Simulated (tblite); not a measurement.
# LuTlS2 with GFN2-xTB from a Python script

These are simulated results from tblite 0.8.0, not measurements. The cell began as a database structure and was relaxed with r2SCAN+rVV10 in plane waves (unnamed code). It may be hypothetical. All runs are without spin polarisation.

Space group R-3m (No. 166), trigonal; conventional cell a = 3.898 Å, c = 22.417 Å, 24.58 Å³ an atom. Lu is surrounded by 6 S at 2.68 Å; Tl is surrounded by 6 S at 3.20 Å; S is surrounded by 3 Lu at 2.68 Å and 3 Tl at 3.20 Å.

tblite solves periodic systems at the zone centre alone, so the script builds a cluster of 3×3×1 conventional cells (108 atoms), which folds in a coarse mesh of k points.

Input script:

```python
import json
from ase import Atoms
from ase.build import make_supercell
from ase.units import Bohr, GPa, Hartree
from tblite.interface import Calculator

atoms = Atoms(['Lu', 'Tl', 'S', 'S'],
              cell=[[1.94893019, 1.12521537, 7.47223783], [-1.94893019, 1.12521537, 7.47223783], [0.0, -2.25043074, 7.47223783]],
              scaled_positions=[[0.0, 0.0, 0.0], [0.5, 0.5, 0.5], [0.731991532, 0.731991532, 0.731991532], [0.268008468, 0.268008468, 0.268008468]],
              pbc=True)
cluster = make_supercell(atoms, [[3, -3, 0], [0, 3, -3], [1, 1, 1]])
calc = Calculator('GFN2-xTB', cluster.numbers, cluster.positions / Bohr, lattice=cluster.cell[:] / Bohr, periodic=cluster.pbc)
calc.set('temperature', 0.02 / Hartree)
calc.set('max-iter', 150)
res = calc.singlepoint()
levels = res.get('orbital-energies') * Hartree
nv = round(res.get('orbital-occupations').sum() / 2)
cells = len(cluster) // len(atoms)
out = {'energy_per_cell': res.get('energy') * Hartree / cells, 'homo': levels[nv - 1], 'lumo': levels[nv],
       'stress': (-res.get('virial') * Hartree / cluster.get_volume() / GPa).tolist(), 'charges': res.get('charges')[:len(atoms)].tolist(), 'electrons': 2 * nv / cells}
json.dump(out, open('results.json', 'w'))
for key, value in out.items():
    print(key, value)
```

Command: `python run.py`. It took 42 s on 1 thread of Arm Neoverse V2 (shared host), peak memory 0.19 GiB.

The log:

```
------------------------------------------------------------
  cycle        total energy    energy error   density error
------------------------------------------------------------
      1     -240.9917473956  -2.4144682E+02   5.3238628E-01
      2     -217.4741837643   2.3517564E+01   9.2852157E-01
      3     -250.0751811785  -3.2600997E+01   7.4057069E-01
      4     -246.3636312458   3.7115499E+00   6.7510803E-01
      5     -244.3711395195   1.9924917E+00   3.4471619E-01
      6      78.16873858277   3.2253988E+02   2.2407725E+00
      7      73.18807028555  -4.9806683E+00   2.2453224E+00
      8      73.12139965057  -6.6670635E-02   2.2453100E+00
      9      153.7937841987   8.0672385E+01   2.2564736E+00
     10      154.0438979836   2.5011378E-01   2.2544487E+00
     11      127.4646678735  -2.6579230E+01   2.2409891E+00
     12      118.3246218168  -9.1400461E+00   2.2414709E+00
     13      138.7374011210   2.0412779E+01   2.2494465E+00
     14      134.0071573783  -4.7302437E+00   2.1901215E+00
     15      82.65986584636  -5.1347292E+01   2.1560919E+00
     16      93.26216515691   1.0602299E+01   2.1435978E+00
     17      95.16802328123   1.9058581E+00   2.1413667E+00
     18      95.04661274202  -1.2141054E-01   2.1407484E+00
     19      91.02058524711  -4.0260275E+00   2.1428847E+00
     20      86.91240512259  -4.1081801E+00   2.1439568E+00
     21      76.80652239928  -1.0105883E+01   2.1453758E+00
     22      80.90408811662   4.0975657E+00   2.1135300E+00
     23      15.89791230535  -6.5006176E+01   2.0196050E+00
     24      15.08573812847  -8.1217418E-01   2.0152206E+00
     25      12.81069898173  -2.2750391E+00   2.0100941E+00
     26      9.649214922782  -3.1614841E+00   2.0007768E+00
     27      15.94965191692   6.3004370E+00   1.9758326E+00
     28      29.27073985742   1.3321088E+01   1.9048696E+00
     29     0.8958096457982  -2.8374930E+01   1.8748826E+00
     30      70.81372916565   6.9917920E+01   1.7948114E+00
     31     -16.37005608350  -8.7183785E+01   1.7972947E+00
     32      7.851188918652   2.4221245E+01   1.7630411E+00
     33      8.142901273370   2.9171235E-01   1.7474290E+00
     34     -4.842105648403  -1.2985007E+01   1.6851866E+00
     35     -77.14185245537  -7.2299747E+01   1.5736691E+00
     36     -111.5751746966  -3.4433322E+01   1.5099703E+00
     37     -81.46710216206   3.0108073E+01   1.5128222E+00
     38     -99.24671397029  -1.7779612E+01   1.4503608E+00
     39     -119.2355664232  -1.9988852E+01   1.4627595E+00
     40     -130.8617897188  -1.1626223E+01   1.4373748E+00
     41     -129.2088182370   1.6529715E+00   1.4382543E+00
     42     -58.18021064496   7.1028608E+01   1.4284704E+00
     43     -60.56340484630  -2.3831942E+00   1.4237530E+00
     44     -102.1762103742  -4.1612806E+01   1.4275556E+00
     45     -101.3047893275   8.7142105E-01   1.4113489E+00
     46     -98.16024250516   3.1445468E+00   1.4165538E+00
     47     -58.81256472634   3.9347678E+01   1.4101073E+00
     48     -65.41444155176  -6.6018768E+00   1.4027843E+00
     49     -107.5739543018  -4.2159513E+01   1.4022027E+00
     50     -92.87513971475   1.4698815E+01   1.4136942E+00
[... 5 lines left out ...]
     56     -27.95209363732   6.4145018E+01   1.2746182E+00
     57     -154.0589366635  -1.2610684E+02   1.1835416E+00
     58     -79.54671328681   7.4512223E+01   1.1088782E+00
     59     -62.35216535907   1.7194548E+01   1.0273962E+00
     60     -186.2189034456  -1.2386674E+02   8.6876201E-01
     61     -163.0966281759   2.3122275E+01   8.1012683E-01
     62     -131.4744091071   3.1622219E+01   8.3324861E-01
     63     -241.1590585923  -1.0968465E+02   4.8384392E-01
     64     -238.4416169206   2.7174417E+00   4.9289665E-01
     65     -152.0196729825   8.6421944E+01   6.5323086E-01
     66     -246.4829340759  -9.4463261E+01   3.7926516E-01
     67     -245.8563001024   6.2663397E-01   3.7734768E-01
     68     -248.9740963971  -3.1177963E+00   3.2612919E-01
     69     -250.0336436262  -1.0595472E+00   3.0177706E-01
     70     -250.0740517244  -4.0408098E-02   3.1073100E-01
     71     -249.3767232295   6.9732849E-01   3.3365204E-01
     72     -249.4183706781  -4.1647449E-02   3.3372061E-01
     73     -249.2755254536   1.4284522E-01   3.3394185E-01
     74     -249.2376982695   3.7827184E-02   3.3746378E-01
     75     -249.1040776100   1.3362066E-01   3.3676438E-01
     76     -249.1870095819  -8.2931972E-02   3.2828037E-01
     77     -249.4911184911  -3.0410891E-01   3.0244332E-01
     78     -249.2763522917   2.1476620E-01   2.9576115E-01
     79     -248.8676906549   4.0866164E-01   3.0115369E-01
     80     -248.9263091876  -5.8618533E-02   3.0108211E-01
     81     -248.9208956173   5.4135702E-03   3.0316761E-01
     82     -249.1926613686  -2.7176575E-01   3.0254184E-01
     83     -249.2621522883  -6.9490920E-02   2.9942137E-01
     84     -249.2036772032   5.8475085E-02   2.8058095E-01
     85     -249.2274960173  -2.3818814E-02   2.8002949E-01
     86     -249.2741405589  -4.6644542E-02   2.7880196E-01
     87     -249.2446091327   2.9531426E-02   2.7941418E-01
     88     -249.3240547732  -7.9445641E-02   2.7720403E-01
     89     -249.4605507648  -1.3649599E-01   2.6335647E-01
     90     -249.7483541195  -2.8780335E-01   2.4016718E-01
     91     -249.7169689694   3.1385150E-02   2.3027600E-01
     92     -249.7460068531  -2.9037884E-02   2.2642917E-01
     93     -249.7484706919  -2.4638388E-03   2.1675784E-01
     94     -250.1649223513  -4.1645166E-01   1.8511425E-01
     95     -250.5961407008  -4.3121835E-01   1.4933791E-01
     96     -251.3091075011  -7.1296680E-01   1.1028353E-01
     97     -251.2947998892   1.4307612E-02   1.0869883E-01
     98     -251.4451095819  -1.5030969E-01   1.0076451E-01
     99     -251.4885689100  -4.3459328E-02   9.4083525E-02
    100     -251.3686582432   1.1991067E-01   9.1367930E-02
    101     -251.4640767373  -9.5418494E-02   9.1093511E-02
    102     -251.4860876531  -2.2010916E-02   9.1438157E-02
    103     -251.3657579461   1.2032971E-01   9.3311194E-02
    104     -251.3935036609  -2.7745715E-02   9.3675323E-02
    105     -251.3962066662  -2.7030053E-03   9.4157494E-02
    106     -251.2884939832   1.0771268E-01   9.3903840E-02
    107     -251.2018388812   8.6655102E-02   9.5191422E-02
    108     -251.1854743102   1.6364571E-02   9.5109152E-02
    109     -251.1875307685  -2.0564583E-03   9.5096000E-02
    110     -251.1754891845   1.2041584E-02   9.4973098E-02
    111     -251.2182334354  -4.2744251E-02   9.3555561E-02
    112     -251.1351338348   8.3099601E-02   9.4783706E-02
    113     -251.1526655101  -1.7531675E-02   9.3912302E-02
    114     -251.2766291621  -1.2396365E-01   8.9361624E-02
    115     -251.3751291048  -9.8499943E-02   8.6960986E-02
    116     -251.1899906633   1.8513844E-01   8.7161958E-02
    117     -250.9613575469   2.2863312E-01   8.9335443E-02
    118     -251.1937485171  -2.3239097E-01   8.4813634E-02
    119     -251.1931139380   6.3457916E-04   8.4836420E-02
    120     -251.2712595775  -7.8145640E-02   8.0087335E-02
    121     -251.2439836194   2.7275958E-02   8.0632174E-02
    122     -251.4951784229  -2.5119480E-01   7.3477149E-02
    123     -251.4604625684   3.4715854E-02   7.4276537E-02
    124     -251.4676487009  -7.1861324E-03   7.4101753E-02
    125     -251.4688413275  -1.1926266E-03   7.2570491E-02
    126     -251.4053344681   6.3506859E-02   7.0237530E-02
    127     -251.2160965262   1.8923794E-01   7.0670308E-02
    128     -250.9384589426   2.7763758E-01   7.1467266E-02
    129     -251.0189105230  -8.0451580E-02   7.2032417E-02
    130     -250.8957991665   1.2311136E-01   7.5788934E-02
    131     -250.8857672737   1.0031893E-02   7.6375846E-02
    132     -250.8143963765   7.1370897E-02   7.8753339E-02
    133     -250.8540283654  -3.9631989E-02   7.4418656E-02
    134     -251.0572182355  -2.0318987E-01   6.6090780E-02
    135     -251.2568404059  -1.9962217E-01   6.1582958E-02
    136     -251.4709858785  -2.1414547E-01   5.6947997E-02
    137     -251.4739253475  -2.9394690E-03   5.7561547E-02
    138     -251.4731727359   7.5261153E-04   5.7587814E-02
    139     -251.4793366025  -6.1638665E-03   5.7301770E-02
    140     -251.5313027722  -5.1966170E-02   5.5477831E-02
    141     -251.5586997865  -2.7397014E-02   5.3824697E-02
    142     -251.5022727398   5.6427047E-02   5.2119052E-02
    143     -251.4705222682   3.1750472E-02   5.1012972E-02
    144     -251.4873133483  -1.6791080E-02   4.7353912E-02
    145     -251.4988082914  -1.1494943E-02   4.6739266E-02
    146     -251.4928050141   6.0032773E-03   4.6925509E-02
    147     -251.4800419214   1.2763093E-02   4.7230802E-02
    148     -251.4917617328  -1.1719811E-02   4.6478461E-02
    149     -251.3556841176   1.3607762E-01   4.8195191E-02
    150     -251.4828244885  -1.2714037E-01   4.4034730E-02
------------------------------------------------------------

 total:                                  41.844 sec
tblite.exceptions.TBLiteRuntimeError: SCF not converged in 150 cycles
```

The self-consistent cycle didn't converge within its limit, so this run gives no property of the crystal.

xTB was fitted mostly to molecules, and a small cluster samples few k points, so gaps, pressures and kinks along a curve can be far from a solid's.

No spin-orbit coupling is included; it can move band edges with weight on the heavy atoms by tenths of an eV.
